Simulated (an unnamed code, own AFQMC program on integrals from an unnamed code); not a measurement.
# The gallium atom (doublet): quantum Monte Carlo beside coupled cluster, def2-TZVP

Aim: compute the gallium atom (doublet) with auxiliary-field quantum Monte Carlo on the same integrals as coupled cluster, and set the energies side by side.

The runs use the unnamed code, Gaussian basis, and an in-house AFQMC program on its integrals; all values are calculated; def2-TZVP, frozen cores.

The runs, in order: Full CI; PBE (unrestricted); CCSD(T) on UHF; r2SCAN (unrestricted); Full CI; PBE0 (unrestricted); B3LYP (unrestricted); Full CI (quartet); wB97M-V (unrestricted); B2PLYP (unrestricted); Phaseless AFQMC, CISD trial on UHF; Phaseless AFQMC, single-determinant trial on UHF.

### 1 The atom

A free atom, in its lowest state of this spin that the program finds. No spin-orbit coupling is included. The filled d shell of Ga may be among the frozen orbitals whatever the setting's name suggests; the logs give the count.

1 atom, charge 0, spin multiplicity 2.

### 2 Full CI

The input, in.yaml:

```yaml
crystal:
  periodic: [false, false, false]
  atoms:
    - {symbol: Ga, position_ang: [0.000000, 0.000000, 0.000000]}
basis:
  gaussian: {orbitals: def2-TZVP}
magnetization: {spin_polarized: false, initial_magnetization: 1}
correlation: {method: fci, electrons: outside_noble_gas}
```

On the command line:

```
$ dft run in.yaml --threads 1 --pin off --events-out ev --progress --plain --max-ram 15360MiB --backend cuda --devices 0, --max-vram 18GiB
```

Log:

```text
Functional definition: HF
  name "HF"
  cite "Fock, Z. Phys. 61, 126 (1930) doi:10.1007/BF01340294"
  parent pbe
  exchange = exact_x
  correlation = 0
453 factors; integrals over basis functions are off by at most 3.1e-8 eV
mean field evaluation 1: about -52333.3714 eV, gradient 2.3e0 eV
mean field evaluation 2: about -52333.3714 eV, gradient 2.3e0 eV
mean field evaluation 4: about -52333.4892 eV, gradient 6.5e-1 eV
mean field evaluation 8: about -52333.4895 eV, gradient 3.0e-3 eV
mean field evaluation 16: about -52333.4907 eV, gradient 1.7e-1 eV
mean field evaluation 32: about -52333.4894 eV, gradient 1.8e-1 eV
mean field -52333.48954745 eV, -1923.2202679556 hartree, gradient 3.3e-7 eV, S^2 0.750000; 4 other end points of the search recorded, 0 dependent functions left out
mean field evaluation 64: about -52333.5773 eV, gradient 3.1e-3 eV
14 core orbitals not correlated: weight in the atoms' cores, before any rotation towards them, 1.000 or more for the frozen orbitals, at most 0.000 for the correlated occupied ones
reference -52333.48954745 eV, -1923.2202679556 hartree; 2, 1 occupied and 32, 33 virtual orbitals, 453 factors
state -52334.88105677 eV, -1923.2714049798 hartree
Total energy: -52334.88105677 eV, -1923.2714049798 hartree
```

It took 2.4 s on 1 × NVIDIA H100 80GB HBM3 with 1 thread of AMD EPYC 7R13 (Zen 3), shared host; peak host memory 1.6 GiB.

From the report: 2,433 determinants, symmetry B3u.

### 3 PBE (unrestricted)

The input, in.yaml:

```yaml
crystal:
  periodic: [false, false, false]
  atoms:
    - {symbol: Ga, position_ang: [0.000000, 0.000000, 0.000000]}
basis:
  gaussian: {orbitals: def2-TZVP}
magnetization: {spin_polarized: true, initial_magnetization: 1}
hamiltonian: {xc: {name: PBE}}
output: {orbitals: {seedname: orbitals}}
```

On the command line:

```
$ dft run in.yaml --threads 1 --pin off --events-out ev --progress --plain --max-ram 5120MiB --backend cpu
```

Log:

```text
Functional definition: PBE
  name "PBE"
  cite "Perdew, Burke & Ernzerhof, Phys. Rev. Lett. 77, 3865 (1996) doi:10.1103/PhysRevLett.77.3865"
  parent pbe
  parameter kappa = 0.804
  parameter beta = 0.06672455060314922
  exchange = pbe_x(kappa = kappa, mu = beta*pi^2/3)
  correlation = pbe_c(beta = beta)
368 factors; their error is unknown
mean field evaluation 1: about -52368.4190 eV, gradient 1.5e1 eV
mean field evaluation 2: about -52368.0615 eV, gradient 2.3e1 eV
mean field evaluation 4: about -52368.7362 eV, gradient 1.6e-1 eV
mean field evaluation 8: about -52368.7252 eV, gradient 3.9e-5 eV
mean field evaluation 16: about -52368.6556 eV, gradient 2.6e0 eV
mean field evaluation 32: about -52368.7254 eV, gradient 7.1e-4 eV
mean field -52368.72517156 eV, -1924.5151532581 hartree, gradient 1.4e-5 eV, S^2 0.752286; 6 other end points of the search recorded, 0 dependent functions left out
reference -52368.72519609 eV, -1924.5151541595 hartree; 16, 15 occupied and 32, 33 virtual orbitals, 368 factors
Total energy: -52368.72519609 eV, -1924.5151541595 hartree
```

Run time: 1.1 s. Hardware: 1 thread of AMD EPYC 7R13 (Zen 3), shared host; peak memory 1.6 GiB.

From the report: ⟨S²⟩ of the determinant 0.752 (pure doublet: 0.75).

### 4 CCSD(T) on UHF

Changes to in.yaml since step 3:

```diff
@@ -7,3 +7,2 @@
 magnetization: {spin_polarized: true, initial_magnetization: 1}
-hamiltonian: {xc: {name: PBE}}
-output: {orbitals: {seedname: orbitals}}
+correlation: {method: ccsd_t, electrons: outside_noble_gas, hamiltonian_folder: ham}
```

On the command line:

```
$ dft run in.yaml --threads 1 --pin off --events-out ev --progress --plain --max-ram 15360MiB --backend cuda --devices 0, --max-vram 18GiB
```

Log:

```text
Functional definition: HF
  name "HF"
  cite "Fock, Z. Phys. 61, 126 (1930) doi:10.1007/BF01340294"
  parent pbe
  exchange = exact_x
  correlation = 0
319 factors; integrals over basis functions are off by at most 4.0e-5 eV
mean field evaluation 1: about -52333.4026 eV, gradient 3.0e0 eV
mean field evaluation 2: about -52333.4026 eV, gradient 3.0e0 eV
mean field evaluation 4: about -52333.5769 eV, gradient 2.6e-1 eV
mean field evaluation 8: about -52333.5773 eV, gradient 5.3e-7 eV
mean field evaluation 16: about -52333.5772 eV, gradient 1.5e-1 eV
mean field evaluation 32: about -52333.5773 eV, gradient 1.0e-6 eV
mean field evaluation 64: about -52333.4027 eV, gradient 3.0e0 eV
mean field -52333.57725636 eV, -1923.2234911986 hartree, gradient 6.0e-7 eV, S^2 0.762990; 4 other end points of the search recorded, 0 dependent functions left out
14 core orbitals not correlated: weight in the atoms' cores, before any rotation towards them, 1.000 or more for the frozen orbitals, at most 0.000 for the correlated occupied ones
reference -52333.57725636 eV, -1923.2234911986 hartree; 2, 1 occupied and 32, 33 virtual orbitals, 319 factors
second order -0.92203398 eV of doubles, -0.00000000 eV of singles
cycle   1  -1.14440545 eV  change   -2.2e-1 eV  update   5.3e-2
cycle   2  -1.27006109 eV  change   -1.3e-1 eV  update   2.3e-2
cycle   3  -1.27550227 eV  change   -5.4e-3 eV  update   4.2e-3
cycle   4  -1.27706948 eV  change   -1.6e-3 eV  update   8.3e-4
cycle   5  -1.27659653 eV  change    4.7e-4 eV  update   1.2e-4
cycle   6  -1.27676426 eV  change   -1.7e-4 eV  update   3.3e-5
cycle   7  -1.27671490 eV  change    4.9e-5 eV  update   8.6e-6
cycle   8  -1.27672709 eV  change   -1.2e-5 eV  update   2.2e-6
cycle   9  -1.27672676 eV  change    3.3e-7 eV  update   3.3e-7
perturbative correction -0.02329724 eV, -0.0008561579 hartree
Total energy: -52334.87728037 eV, -1923.2712661998 hartree
```

It took 2.8 s on 1 × NVIDIA H100 80GB HBM3 with 1 thread of AMD EPYC 7R13 (Zen 3), shared host; peak host memory 1.6 GiB.

From the report: ⟨S²⟩ of the determinant 0.763 (pure doublet: 0.75); correlation -1.3000 eV; T1 0.013; largest double amplitude 0.09.

This run also writes the integrals to the folder ham.

### 5 r2SCAN (unrestricted)

Changes to in.yaml since step 4:

```diff
@@ -7,2 +7,2 @@
 magnetization: {spin_polarized: true, initial_magnetization: 1}
-correlation: {method: ccsd_t, electrons: outside_noble_gas, hamiltonian_folder: ham}
+hamiltonian: {xc: {name: r2SCAN}}
```

On the command line:

```
$ dft run in.yaml --threads 1 --pin off --events-out ev --progress --plain --max-ram 5120MiB --backend cpu
```

Log:

```text
Functional definition: r2SCAN
  name "r2SCAN"
  cite "Furness, Kaplan, Ning, Perdew & Sun, J. Phys. Chem. Lett. 11, 8208 (2020) doi:10.1021/acs.jpclett.0c02405"
  cite "Furness, Kaplan, Ning, Perdew & Sun, J. Phys. Chem. Lett. 11, 9248 (2020) doi:10.1021/acs.jpclett.0c03077"
  parent r2scan
  parameter k0 = 0.174
  parameter k1 = 0.065
  parameter a1 = 4.9479
  exchange = r2scan_x(k0 = k0, k1 = k1, a1 = a1)
  correlation = r2scan_c
368 factors; their error is unknown
mean field evaluation 1: about -52376.0276 eV, gradient 1.0e1 eV
mean field evaluation 2: about -52375.9459 eV, gradient 1.4e1 eV
mean field evaluation 4: about -52376.2086 eV, gradient 1.7e-1 eV
mean field evaluation 8: about -52376.1944 eV, gradient 2.2e-3 eV
mean field evaluation 16: about -52376.1944 eV, gradient 1.3e-4 eV
mean field evaluation 32: about -52376.0585 eV, gradient 3.2e0 eV
mean field -52376.19442011 eV, -1924.7896430792 hartree, gradient 1.7e-5 eV, S^2 0.755989; 6 other end points of the search recorded, 0 dependent functions left out
reference -52376.19442986 eV, -1924.7896434377 hartree; 16, 15 occupied and 32, 33 virtual orbitals, 368 factors
Total energy: -52376.19442986 eV, -1924.7896434377 hartree
```

Run time: 2.7 s. Hardware: 1 thread of AMD EPYC 7R13 (Zen 3), shared host; peak memory 1.6 GiB.

From the report: ⟨S²⟩ of the determinant 0.756 (pure doublet: 0.75).

### 6 Full CI

The input, in.yaml:

```yaml
hamiltonian:
  integrals:
    folder: ../ham
correlation: {method: fci}
```

On the command line:

```
$ dft run in.yaml --threads 1 --pin off --events-out ev --progress --plain --max-ram 15360MiB --backend cuda --devices 0, --max-vram 18GiB
```

Log:

```text
Functional definition: HF
  name "HF"
  cite "Fock, Z. Phys. 61, 126 (1930) doi:10.1007/BF01340294"
  parent pbe
  exchange = exact_x
  correlation = 0
reference -52333.57725636 eV, -1923.2234911986 hartree; 2, 1 occupied and 32, 33 virtual orbitals, 319 factors
state -52334.88534088 eV, -1923.2715624179 hartree
Total energy: -52334.88534088 eV, -1923.2715624179 hartree
```

It took 1.6 s on 1 × NVIDIA H100 80GB HBM3 with 1 thread of AMD EPYC 7R13 (Zen 3), shared host; peak host memory 1.6 GiB.

From the report: 2,433 determinants.

### 7 PBE0 (unrestricted)

The input, in.yaml:

```yaml
crystal:
  periodic: [false, false, false]
  atoms:
    - {symbol: Ga, position_ang: [0.000000, 0.000000, 0.000000]}
basis:
  gaussian: {orbitals: def2-TZVP}
magnetization: {spin_polarized: true, initial_magnetization: 1}
hamiltonian: {xc: {name: PBE0}}
output: {orbitals: {seedname: orbitals}}
```

On the command line:

```
$ dft run in.yaml --threads 1 --pin off --events-out ev --progress --plain --max-ram 5120MiB --backend cpu
```

Log:

```text
Functional definition: PBE0
  name "PBE0"
  cite "Adamo & Barone, J. Chem. Phys. 110, 6158 (1999) doi:10.1063/1.478522"
  cite "Perdew, Burke & Ernzerhof, Phys. Rev. Lett. 77, 3865 (1996) doi:10.1103/PhysRevLett.77.3865"
  parent pbe
  parameter a = 0.25
  parameter kappa = 0.804
  parameter beta = 0.06672455060314922
  exchange = (1 - a)*pbe_x(kappa = kappa, mu = beta*pi^2/3) + a*exact_x
  correlation = pbe_c(beta = beta)
319 factors; integrals over basis functions are off by at most 4.0e-5 eV
mean field evaluation 1: about -52369.6206 eV, gradient 8.3e0 eV
mean field evaluation 2: about -52369.6027 eV, gradient 9.9e0 eV
mean field evaluation 4: about -52369.7299 eV, gradient 5.4e-1 eV
mean field evaluation 8: about -52369.7311 eV, gradient 6.0e-3 eV
mean field -52369.73105682 eV, -1924.5521188594 hartree, gradient 5.4e-5 eV, S^2 0.753721; 0 other end points of the search recorded, 0 dependent functions left out
reference -52369.73107546 eV, -1924.5521195447 hartree; 16, 15 occupied and 32, 33 virtual orbitals, 319 factors
Total energy: -52369.73107546 eV, -1924.5521195447 hartree
```

It took 0.63 s on 1 thread of AMD EPYC 7R13 (Zen 3), shared host; peak memory 1.6 GiB.

From the report: ⟨S²⟩ of the determinant 0.754 (pure doublet: 0.75).

### 8 B3LYP (unrestricted)

Changes to in.yaml since step 7:

```diff
@@ -7,3 +7,2 @@
 magnetization: {spin_polarized: true, initial_magnetization: 1}
-hamiltonian: {xc: {name: PBE0}}
-output: {orbitals: {seedname: orbitals}}
+hamiltonian: {xc: {name: B3LYP}}
```

Same command.

Log:

```text
Functional definition: B3LYP
  name "B3LYP"
  cite "Stephens, Devlin, Chabalowski & Frisch, J. Phys. Chem. 98, 11623 (1994) doi:10.1021/j100096a001"
  cite "Becke, Phys. Rev. A 38, 3098 (1988) doi:10.1103/PhysRevA.38.3098"
  cite "Lee, Yang & Parr, Phys. Rev. B 37, 785 (1988) doi:10.1103/PhysRevB.37.785"
  cite "Vosko, Wilk & Nusair, Can. J. Phys. 58, 1200 (1980) doi:10.1139/p80-159"
  parameter a0 = 0.2
  parameter ax = 0.72
  parameter ac = 0.81
  exchange = (1 - a0 - ax)*slater_x + ax*b88_x + a0*exact_x
  correlation = (1 - ac)*vwn_rpa_c + ac*lyp_c
319 factors; integrals over basis functions are off by at most 4.0e-5 eV
mean field evaluation 1: about -52377.9883 eV, gradient 1.0e1 eV
mean field evaluation 2: about -52377.9133 eV, gradient 1.3e1 eV
mean field evaluation 4: about -52378.1381 eV, gradient 5.8e-1 eV
mean field evaluation 8: about -52378.1390 eV, gradient 5.2e-3 eV
mean field evaluation 16: about -52378.1390 eV, gradient 5.5e-2 eV
mean field -52378.13902472 eV, -1924.8611059808 hartree, gradient 3.1e-5 eV, S^2 0.752363; 1 other end points of the search recorded, 0 dependent functions left out
reference -52378.13917077 eV, -1924.8611113479 hartree; 16, 15 occupied and 32, 33 virtual orbitals, 319 factors
Total energy: -52378.13917077 eV, -1924.8611113479 hartree
```

Wall time 0.9 s (1 thread of AMD EPYC 7R13 (Zen 3), shared host); peak memory 1.6 GiB.

From the report: ⟨S²⟩ of the determinant 0.752 (pure doublet: 0.75).

### 9 Full CI (quartet)

The input, in.yaml:

```yaml
crystal:
  periodic: [false, false, false]
  atoms:
    - {symbol: Ga, position_ang: [0.000000, 0.000000, 0.000000]}
basis:
  gaussian: {orbitals: def2-TZVP}
magnetization: {spin_polarized: false, initial_magnetization: 3}
correlation: {method: fci, electrons: outside_noble_gas}
```

On the command line:

```
$ dft run in.yaml --threads 1 --pin off --events-out ev --progress --plain --max-ram 15360MiB --backend cuda --devices 0, --max-vram 18GiB
```

Log:

```text
Functional definition: HF
  name "HF"
  cite "Fock, Z. Phys. 61, 126 (1930) doi:10.1007/BF01340294"
  parent pbe
  exchange = exact_x
  correlation = 0
453 factors; integrals over basis functions are off by at most 3.1e-8 eV
mean field evaluation 1: about -52329.5355 eV, gradient 7.9e0 eV
mean field evaluation 2: about -52329.5356 eV, gradient 7.9e0 eV
mean field evaluation 4: about -52330.4416 eV, gradient 1.1e0 eV
mean field evaluation 8: about -52330.4483 eV, gradient 2.7e-2 eV
mean field evaluation 16: about -52329.8273 eV, gradient 5.8e0 eV
mean field evaluation 32: about -52329.8273 eV, gradient 5.8e0 eV
mean field -52330.44834134 eV, -1923.1085056925 hartree, gradient 1.8e-6 eV, S^2 3.750000; 4 other end points of the search recorded, 0 dependent functions left out
mean field evaluation 64: about -52330.4841 eV, gradient 1.1e0 eV
14 core orbitals not correlated: weight in the atoms' cores, before any rotation towards them, 1.000 or more for the frozen orbitals, at most 0.000 for the correlated occupied ones
reference -52330.44834134 eV, -1923.1085056925 hartree; 3, 0 occupied and 31, 34 virtual orbitals, 453 factors
state -52330.78118349 eV, -1923.1207374158 hartree
Total energy: -52330.78118349 eV, -1923.1207374158 hartree
```

Run time: 2.8 s. Hardware: 1 × NVIDIA H100 80GB HBM3 with 1 thread of AMD EPYC 7R13 (Zen 3), shared host; peak host memory 1.6 GiB.

From the report: 748 determinants, symmetry B2g.

### 10 wB97M-V (unrestricted)

The input, in.yaml:

```yaml
crystal:
  periodic: [false, false, false]
  atoms:
    - {symbol: Ga, position_ang: [0.000000, 0.000000, 0.000000]}
basis:
  gaussian: {orbitals: def2-TZVP}
magnetization: {spin_polarized: true, initial_magnetization: 1}
hamiltonian: {xc: {name: wB97M-V}}
output: {orbitals: {seedname: orbitals}}
```

On the command line:

```
$ dft run in.yaml --threads 1 --pin off --events-out ev --progress --plain --max-ram 5120MiB --backend cpu
```

Log:

```text
Functional definition: wB97M-V
  name "wB97M-V"
  cite "Mardirossian & Head-Gordon, J. Chem. Phys. 144, 214110 (2016) doi:10.1063/1.4952647"
  cite "Becke, J. Chem. Phys. 107, 8554 (1997) doi:10.1063/1.475007"
  cite "Vydrov & Van Voorhis, J. Chem. Phys. 133, 244103 (2010) doi:10.1063/1.3521275"
  # Of w^i u^j: cxij and so on, Table III.
  parameter omega = 0.3/bohr
  parameter cx = 0.15
  parameter cx01 = 1.007
  parameter cx10 = 0.259
  parameter css00 = 0.443
  parameter css04 = -1.437
  parameter css10 = -4.535
  parameter css20 = -3.390
  parameter css43 = 4.278
  parameter cos00 = 1.000
  parameter cos10 = 1.358
  parameter cos20 = 2.924
  parameter cos21 = -8.812
  parameter cos60 = -1.390
  parameter cos61 = 9.142
  parameter b = 6.0
  parameter c = 0.01
  gx(w, u) = 1 - cx + cx01*u + cx10*w
  gss(w, u) = css00 + css04*u^4 + css10*w + css20*w^2 + css43*w^4*u^3
  gos(w, u) = cos00 + cos10*w + (cos20 + cos21*u)*w^2 + (cos60 + cos61*u)*w^6
  exchange = spin_sum(e_x_unif_sr(omega)*gx(b97_w, b97_u_x)) + cx*exact_x_sr(omega) + exact_x_lr(omega)
  correlation = spin_sum(e_c_pw_mod_same_spin*gss(b97_w, b97_u_same))
      + integral(e_c_pw_mod_opposite_spin*gos(b97_w_opposite, b97_u_opposite)) + vv10(b, c)
319 factors; integrals over basis functions are off by at most 4.0e-5 eV
82 factors; integrals over basis functions are off by at most 2.9e-5 eV
mean field evaluation 1: about -52373.7471 eV, gradient 7.9e0 eV
mean field evaluation 2: about -52373.7876 eV, gradient 8.1e0 eV
mean field evaluation 4: about -52373.8746 eV, gradient 5.9e-1 eV
mean field evaluation 8: about -52373.8776 eV, gradient 1.5e-2 eV
mean field evaluation 16: about -52373.8776 eV, gradient 3.9e-5 eV
mean field -52373.87760803 eV, -1924.7045018057 hartree, gradient 3.9e-5 eV, S^2 0.752443; 0 other end points of the search recorded, 0 dependent functions left out
reference -52373.87763243 eV, -1924.7045027024 hartree; 16, 15 occupied and 32, 33 virtual orbitals, 319 factors
Total energy: -52373.87763243 eV, -1924.7045027024 hartree
```

It took 2.1 s on 1 thread of AMD EPYC 7R13 (Zen 3), shared host; peak memory 1.6 GiB.

From the report: ⟨S²⟩ of the determinant 0.752 (pure doublet: 0.75).

### 11 B2PLYP (unrestricted)

Changes to in.yaml since step 10:

```diff
@@ -7,3 +7,3 @@
 magnetization: {spin_polarized: true, initial_magnetization: 1}
-hamiltonian: {xc: {name: wB97M-V}}
-output: {orbitals: {seedname: orbitals}}
+hamiltonian: {xc: {name: B2PLYP}}
+correlation: {electrons: outside_noble_gas}
```

Launched as before.

Log:

```text
Functional definition: B2PLYP
  name "B2PLYP"
  cite "Grimme, J. Chem. Phys. 124, 034108 (2006) doi:10.1063/1.2148954"
  cite "Becke, Phys. Rev. A 38, 3098 (1988) doi:10.1103/PhysRevA.38.3098"
  cite "Lee, Yang & Parr, Phys. Rev. B 37, 785 (1988) doi:10.1103/PhysRevB.37.785"
  parameter a = 0.53
  parameter c = 0.27
  exchange = (1 - a)*b88_x + a*exact_x
  correlation = (1 - c)*lyp_c + c*(mp2_os + mp2_ss)
319 factors; integrals over basis functions are off by at most 4.0e-5 eV
mean field evaluation 1: about -52365.0366 eV, gradient 5.0e0 eV
mean field evaluation 2: about -52365.0370 eV, gradient 4.9e0 eV
mean field evaluation 4: about -52365.1158 eV, gradient 5.6e-1 eV
mean field evaluation 8: about -52365.1183 eV, gradient 6.3e-4 eV
mean field evaluation 16: about -52365.1183 eV, gradient 2.7e-6 eV
mean field -52365.11831069 eV, -1924.3826035658 hartree, gradient 2.7e-6 eV, S^2 0.755141; 0 other end points of the search recorded, 0 dependent functions left out
14 core orbitals not correlated: weight in the atoms' cores, before any rotation towards them, 1.000 or more for the frozen orbitals, at most 0.000 for the correlated occupied ones
reference -52365.11840277 eV, -1924.3826069497 hartree; 2, 1 occupied and 32, 33 virtual orbitals, 319 factors
second order -1.19889734 eV of doubles, -0.00000000 eV of singles
Total energy: -52365.44210505 eV, -1924.3945027892 hartree
```

Run time: 0.66 s. Hardware: 1 thread of AMD EPYC 7R13 (Zen 3), shared host; peak memory 1.6 GiB.

From the report: ⟨S²⟩ of the determinant 0.755 (pure doublet: 0.75).

(Continued in part 2 of 2.)
